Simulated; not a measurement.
# TaN: field gradients as cell or settings change, part 3 of 4

Aim: follow the field gradients at the nuclei of TaN through further changes. The cell is a COD entry. Its positions were relaxed in an earlier run. Planned: ions relaxed at fixed cell; functional r2SCAN at the relaxed positions; a check of dispersion; z stretched by -3 %, ions relaxed.

DFT, PBE, plane-wave PAW, default files, scalar-relativistic, as far as a step names no other.

## Step 4: Settings changed: hamiltonian.dispersion = d3bj

The input, input.yaml:

```yaml
crystal:
  lattice:
    - [3.0480019786, 0.0, 0.0]
    - [-1.5240009893, 2.6396471442, 0.0]
    - [0.0, 0.0, 4.918]
  atoms:
    - { symbol: Ta, position: [0.0, 0.0, 0.0], spin: 2.0 }
    - { symbol: Ta, position: [0.0, 0.0, 0.5], spin: 2.0 }
    - { symbol: "N", position: [0.3333333333, 0.6666666667, 0.25] }
    - { symbol: "N", position: [0.6666666667, 0.3333333333, 0.75] }
magnetization:
  spin_polarized: true
kpoints:
  mp_grid: { grid: [18, 18, 10] }
scf:
  occupations: { method: fermi_dirac, width: 0.05 }
hamiltonian:
  xc: pbe
  pseudopotentials: { kind: paw }
  dispersion: d3bj
output:
  forces: true
  stress: true
  populations: true
  efg:
    quadrupole_moments_barn: { Ta: 3.17, "N": 0.02044 }
    contact_densities: true
```

On the command line:

```bash
> dft run input.yaml --threads 1 --pin off --max-ram 3072MiB --backend cpu --events-out ev --progress --plain --runs-dir out
```

What it wrote:

```text
Warning: RAYON_NUM_THREADS=1 ignored (pool sized by the plan → 1); use --threads N
Ta: output.efg is read without spin–orbit coupling, which moves field gradients at and beside such atoms by some per cent and up to a factor of two; PAW files take it under magnetization.noncollinear and magnetization.spin_orbit
Engine: dft, x86_64-unknown-linux-gnu
Pseudopotentials: kind: paw
Pseudopotential: Ta, paw, valence charge 13, recommended cutoff 420 eV (normal), Ta.paw
Pseudopotential: N, paw, valence charge 5, recommended cutoff 420 eV (normal), N.paw
Functional definition: PBE
  parameter kappa = 0.804
  parameter beta = 0.06672455060314922
  exchange = pbe_x(kappa = kappa, mu = beta*pi^2/3)
  correlation = pbe_c(beta = beta)
Crystal: 4 atoms, lattice volume = 39.569 Å³
Basis set: ecut = 420 eV, 785 PW (Γ), exchange–correlation on 48×48×72 points (8 copies of the dense FFT grid, shifted against one another)
Bands: 24, of which v1, the nominal top of the filled ones, is band 18 counted from 1 (17 counted from 0)
Symmetry: 24 space group operations
Space group: P63/mmc (ITA 194), of the structure as read, at distance tolerance 3.4e-5 Å
Magnetic group: BNS 194.263 (UNI 1493), of the structure as read, at distance tolerance 3.4e-5 Å
k-points: 222 of 3240
Non-local potential: Ta, projectors of the file, l = 0: 3, l = 1: 2, l = 2: 2, l = 3: 1
Non-local potential: N, projectors of the file, l = 0: 2, l = 1: 2, l = 2: 1
PAW form: soft (Blöchl's): semilocal exchange-correlation on the pseudo side does not see the compensation charge
PAW one-centre angular grid: Ta, 590 points (default); XC on 64 Gauss nodes
PAW one-centre angular grid: N, 110 points (default); XC on 64 Gauss nodes
Initial density: superposition of atomic densities (chi_scale 0.1, normalization cell, long waves kept (reshape's long-wave potential 0.00 eV rms))
Starting moments: Σ|m| = 4 μB on 2 of 4 sites
Initial wavefunctions: pseudopotential atomic-orbital guess
Functional: x = pbe(κ = 0.804, μ = 0.2195149727645171), c = pbe(β = 0.06672455060314922)
SCF iter   1: F=—  HF=-20635.443500 eV  |F-HF|=—  |Δ(HF+E_count)|=         —  Δρ=6.51e-2 (↑6.51e-2 ↓6.35e-2)  dr2=2.05e0  dr2_m=1.03e0  M=0.530 μB ∫|m|=0.689 μB  β_m=0.30  ethr=3.10e-3  ⟨swp⟩=6.0  Hψ=48997  notcnv=0
Mixer restart at iter 1: flushing history
preconditioner: auto → Kerker (q_TF=auto, 2.686 Å⁻¹)  [metal: Δε(μ)=0.003 eV  Ē_g=11.633 eV  σ=0.050 eV  W_gap=0.02  n_scr=10 (ndim 8)  ℏωp=26.4 eV  f_vac=0.000  D(μ)=1.89/eV (n_scr^D=22)]
spin=Collinear: Kerker preconditioning applied to the charge; magnetization (m = ρ↑ − ρ↓) channel mixes plain (no charge-response kernel on spin).
SCF iter   2: F=—  HF=-20635.220960 eV  |F-HF|=—  |Δ(HF+E_count)|=   2.23e-1  Δρ=4.58e-2 (↑4.52e-2 ↓4.58e-2)  dr2=8.00e-1  dr2_m=5.49e-1  M=0.424 μB ∫|m|=0.554 μB  β_m=0.59  ethr=3.10e-3  ⟨swp⟩=2.0  Hψ=15999  notcnv=0  defer=276
SCF iter   3: F=—  HF=-20635.539071 eV  |F-HF|=—  |Δ(HF+E_count)|=   3.18e-1  Δρ=1.23e-2 (↑9.83e-3 ↓1.23e-2)  dr2=8.54e-2  dr2_m=2.62e-2  M=0.156 μB ∫|m|=0.209 μB  β_m=0.74  ethr=2.22e-3  ⟨swp⟩=2.4  Hψ=17496  notcnv=0  defer=303
SCF iter   4: F=—  HF=-20635.539334 eV  |F-HF|=—  |Δ(HF+E_count)|=   2.62e-4  Δρ=2.28e-3 (↑2.28e-3 ↓1.87e-3)  dr2=4.69e-3  dr2_m=5.35e-4  M=0.024 μB ∫|m|=0.040 μB  β_m=0.87  ethr=2.37e-4  ⟨swp⟩=2.4  Hψ=20335  notcnv=0  defer=288
SCF iter   5: F=—  HF=-20635.543491 eV  |F-HF|=—  |Δ(HF+E_count)|=   4.16e-3  Δρ=4.39e-4 (↑4.39e-4 ↓3.91e-4)  dr2=2.11e-4  dr2_m=7.74e-6  M=0.001 μB ∫|m|=0.003 μB  β_m=0.93  ethr=1.30e-5  ⟨swp⟩=2.2  Hψ=17406  notcnv=0  defer=284
SCF iter   6: F=—  HF=-20635.543526 eV  |F-HF|=—  |Δ(HF+E_count)|=   3.52e-5  Δρ=1.17e-4 (↑1.07e-4 ↓1.17e-4)  dr2=1.77e-5  dr2_m=5.60e-8  M=0.000 μB ∫|m|=0.000 μB  β_m=0.97  ethr=5.86e-7  ⟨swp⟩=2.0  Hψ=14638  notcnv=0  defer=284
SCF iter   7: F=—  HF=-20635.543538 eV  |F-HF|=—  |Δ(HF+E_count)|=   1.14e-5  Δρ=2.23e-5 (↑1.96e-5 ↓2.23e-5)  dr2=3.35e-7  dr2_m=4.78e-8  M=-0.000 μB ∫|m|=0.000 μB  β_m=0.98  ethr=4.93e-8  ⟨swp⟩=2.1  Hψ=15031  notcnv=0  defer=284
SCF iter   8: F=—  HF=-20635.543538 eV  |F-HF|=—  |Δ(HF+E_count)|=   1.65e-7  Δρ=5.04e-6 (↑5.04e-6 ↓4.10e-6)  dr2=1.09e-8  dr2_m=4.40e-9  M=-0.000 μB ∫|m|=0.000 μB  β_m=0.99  ethr=9.30e-10  ⟨swp⟩=2.3  Hψ=17344  notcnv=0  defer=284
SCF iter   9: F=—  HF=-20635.543538 eV  |F-HF|=—  |Δ(HF+E_count)|=   7.64e-9  Δρ=8.82e-7 (↑8.82e-7 ↓6.67e-7)  dr2=2.98e-10  dr2_m=8.91e-11  M=-0.000 μB ∫|m|=0.000 μB  β_m=1.00  ethr=3.02e-11  ⟨swp⟩=2.2  Hψ=16582  notcnv=0  defer=284
SCF iter  10: F=-20635.543538 eV  HF=-20635.543538 eV  |F-HF|=0.00e0  |Δ(HF+E_count)|=  2.91e-10  Δρ=1.21e-7 (↑8.92e-8 ↓1.21e-7)  dr2=7.74e-12  dr2_m=1.15e-12  M=-0.000 μB ∫|m|=0.000 μB  ethr=1.00e-12  ⟨swp⟩=4.0  Hψ=34364  notcnv=0
SCF 1 converged in 10 iterations: F = -20635.543538 eV  dr2 = 7.74e-12
WARN: the starting moments were not kept: the SCF closed with an absolute magnetisation of 2.5e-6 μB, where they sum to 4 μB in size (2 sites). That is at most 0.1 of that sum. Measured as dr2_m measures the in/out step, that magnetisation stands 6.4e-13 eV from none, at or under the dr2_threshold of 1.0e-7 eV: it is no larger than a step whose dr2_m would equal this threshold. The system may hold no moment; this SCF shows only that its start led to no more than that. To try another start: raise the starting moments (crystal.atoms[].spin, magnetization.per_species, magnetization.initial_magnetization, or on a non-collinear deck that types none of these the spinor_matrix: blocks that start its atoms; where the total moment is fixed, keep their sum and leave initial_magnetization as it is; typed ones take the place of any that the run laid by itself, positive ones on a crystal's lanthanoids without a Hubbard term where scf.initial_density.shell_occupations: [] is typed) or, if the notice of its spin-set hold's release reads "site moments contracting" or "site moments show no strong build", lengthen the hold (scf.mixing.spin_hold: { on: { confirm: 4 } }). Each may lead to a state that holds a moment. A second SCF, from the converged charge density, with the starting moments and any scf.initial_density.shell_occupations laid on it anew, would have followed, and was not run: the deck does not ask for one (magnetization.retry_lost_moments is false, the default). To let it run, set magnetization.retry_lost_moments: true and run the deck again, where that key's refused combinations let it; where memory then withholds it, that run's warning says so.
SCF converged after 10 iterations
Magnetization: -0.0000 μB (18.0000 up, 18.0000 down)
Absolute magnetization: 0.0000 μB (∫|ρ↑−ρ↓|, with the PAW one-centre terms)
Spin contamination: 0.0000 ħ² per cell (⟨S²⟩ above its minimum at these occupations)
Per-site moments (μB) at R_I (Å): [(-4.255966019726224e-7, 0.8855254118781838), (-4.2559660198942337e-7, 0.885525411878184), (2.6234940110742044e-8, 0.885525411878184), (2.6234940117136792e-8, 0.8855254118781838)]
Free energy (F): -20635.543538 eV
Harris-Foulkes:  -20635.543538 eV  (|F-HF|=0.00e0)
Internal energy: -20635.525476 eV  (E = F + TS)
E sigma→0 (E₀):  -20635.534507 eV
Entropy (-TS):   -0.018062 eV (-4.515 meV/atom)
Fermi energy:    22.952679 eV
--- Per-component energies (eV) ---
  E_band       = -33.011967
  E_kinetic    = 1021.812282
  E_local      = -1150.207703  (includes V_loc(G=0)·N_el)
  E_nonlocal   = 125.276774
  E_hartree    = 405.868481
  E_xc         = -565.392231
  E_vxc        = -572.032844  (∫ρ·V_xc dr)
  E_paw        = -17052.222785  (= ΣΔE_a)
  E_vpaw       = -269.597978  (= ΣTr[D̂ρ^β])
  E_aug_tail   = 0.000547  (compensation charges beyond the density's cutoff)
  E_ewald      = -3418.625000
  E_disp       = -2.035841  (pairwise vdW)
  E_smearing   = -0.018062  (= −TS)
  E_closure    = 0.000000  (closes the sum)
  Σ components = -20635.543538   (vs F -20635.543538, Δ=0.00e0)
--- Forces (eV/Å), atoms counted from 1 ---
  atom   1  Ta    -0.00000000     0.00000000     0.00000000
  atom   2  Ta     0.00000000    -0.00000000     0.00000000
  atom   3  N      0.00000000    -0.00000000     0.00000000
  atom   4  N     -0.00000000     0.00000000     0.00000000
  max |Σ_I F_I| component: 1.31e-30 eV/Å
--- Stress (GPa, compression-positive) ---
       22.358270       0.000000       0.000000
        0.000000      22.358270       0.000000
        0.000000       0.000000     108.204443
  P = ⅓ Tr σ = 50.9737 GPa (509.737 kbar)
--- PAW observables at the nuclei: V_zz in 10²¹ V/m², potentials from the cell's mean, atoms counted from 1 ---
  atom   1  Ta V_zz =   -19.740262   η = 0.0000   by run symmetry: allowed   C_q = -1513.0962 MHz
            electrostatic potential = -14504.553786 V   contact ρ = 8154452.839286 e/Å³   contact ρ_s (e/Å³): all electrons +0.000008, valence +0.000011
  atom   2  Ta V_zz =   -19.740262   η = 0.0000   by run symmetry: allowed   C_q = -1513.0962 MHz
            electrostatic potential = -14504.553786 V   contact ρ = 8154452.839286 e/Å³   contact ρ_s (e/Å³): all electrons +0.000008, valence +0.000011
  atom   3  N  V_zz =    +0.511432   η = 0.0000   by run symmetry: allowed   C_q = +0.2528 MHz
            electrostatic potential = -532.207431 V   contact ρ = 1413.823118 e/Å³   contact ρ_s (e/Å³): all electrons +0.000001, valence +0.000001
  atom   4  N  V_zz =    +0.511432   η = 0.0000   by run symmetry: allowed   C_q = +0.2528 MHz
            electrostatic potential = -532.207431 V   contact ρ = 1413.823118 e/Å³   contact ρ_s (e/Å³): all electrons +0.000001, valence +0.000001
--- Band table (eV; the first three rows and the last of 444) ---
  k-point 0 ↑: bands = ["-45.9033", "-45.5978", "-14.1980", "-12.3373", "-12.3373", "-11.9620", "-11.9620", "-11.1464", "3.9793", "7.3483", "12.8315", "15.0602", "15.0602", "17.6843", "19.3052", "19.3052", "19.3270", "21.1109", "21.1109", "22.3449", "22.3449", "25.7497", "27.2959", "28.0157"]
  k-point 1 ↑: bands = ["-45.8959", "-45.6054", "-14.1345", "-12.3285", "-12.3285", "-11.9715", "-11.9715", "-11.2365", "4.0522", "7.2273", "12.9916", "15.1247", "15.1247", "17.6975", "19.0543", "19.0543", "19.3419", "21.1958", "21.1958", "22.6010", "22.6010", "25.9259", "27.2414", "27.7721"]
  k-point 2 ↑: bands = ["-45.8746", "-45.6275", "-13.9479", "-12.3028", "-12.3028", "-11.9993", "-11.9993", "-11.4919", "4.2618", "6.9039", "13.4297", "15.3156", "15.3156", "17.5488", "18.4839", "18.4839", "19.6118", "21.4473", "21.4473", "23.1410", "23.1410", "26.3982", "26.9140", "27.2301"]
  k-point 221 ↓: bands = ["-45.6939", "-45.6939", "-12.7448", "-12.7448", "-12.7029", "-12.7029", "-12.6017", "-12.6017", "6.2935", "6.2935", "14.5794", "14.5794", "16.0862", "16.0862", "16.8121", "16.8121", "22.5350", "22.5350", "24.2635", "24.2635", "25.4842", "25.4842", "27.9545", "27.9545"]
--- Löwdin populations: 4 sites ---
  site symbol       q [e]    m [muB]
     0     Ta     12.2599    -0.0000
     1     Ta     12.2599    -0.0000
     2      N      5.6703     0.0000
     3      N      5.6703     0.0000
  spilling = 0.003876 (of n_electrons = 36.000000)
```

Wall time 20 s (1 thread of AMD EPYC 9R14 (Zen 4), shared host); peak memory 0.66 GiB.

At the end: no gap over 0.1 eV on the mesh, largest force 0.000 eV/Å, pressure 51.0 GPa.

Beside the values of step 2 (V_zz in 10²¹ V/m²):

```csv
site,atoms,"V_zz, PBE relaxed","V_zz, dispersion d3bj","η, PBE relaxed","η, dispersion d3bj"
Ta,"1, 2",-19.74,-19.74,0.00,0.00
N,"3, 4",0.51,0.51,0.00,0.00
```

The sizes of the gradients above 0.15 moved by less than 0.1 % at any site. An added dispersion term adds to energy, forces and stress but leaves the density alone.

[end of part 3 of 4]
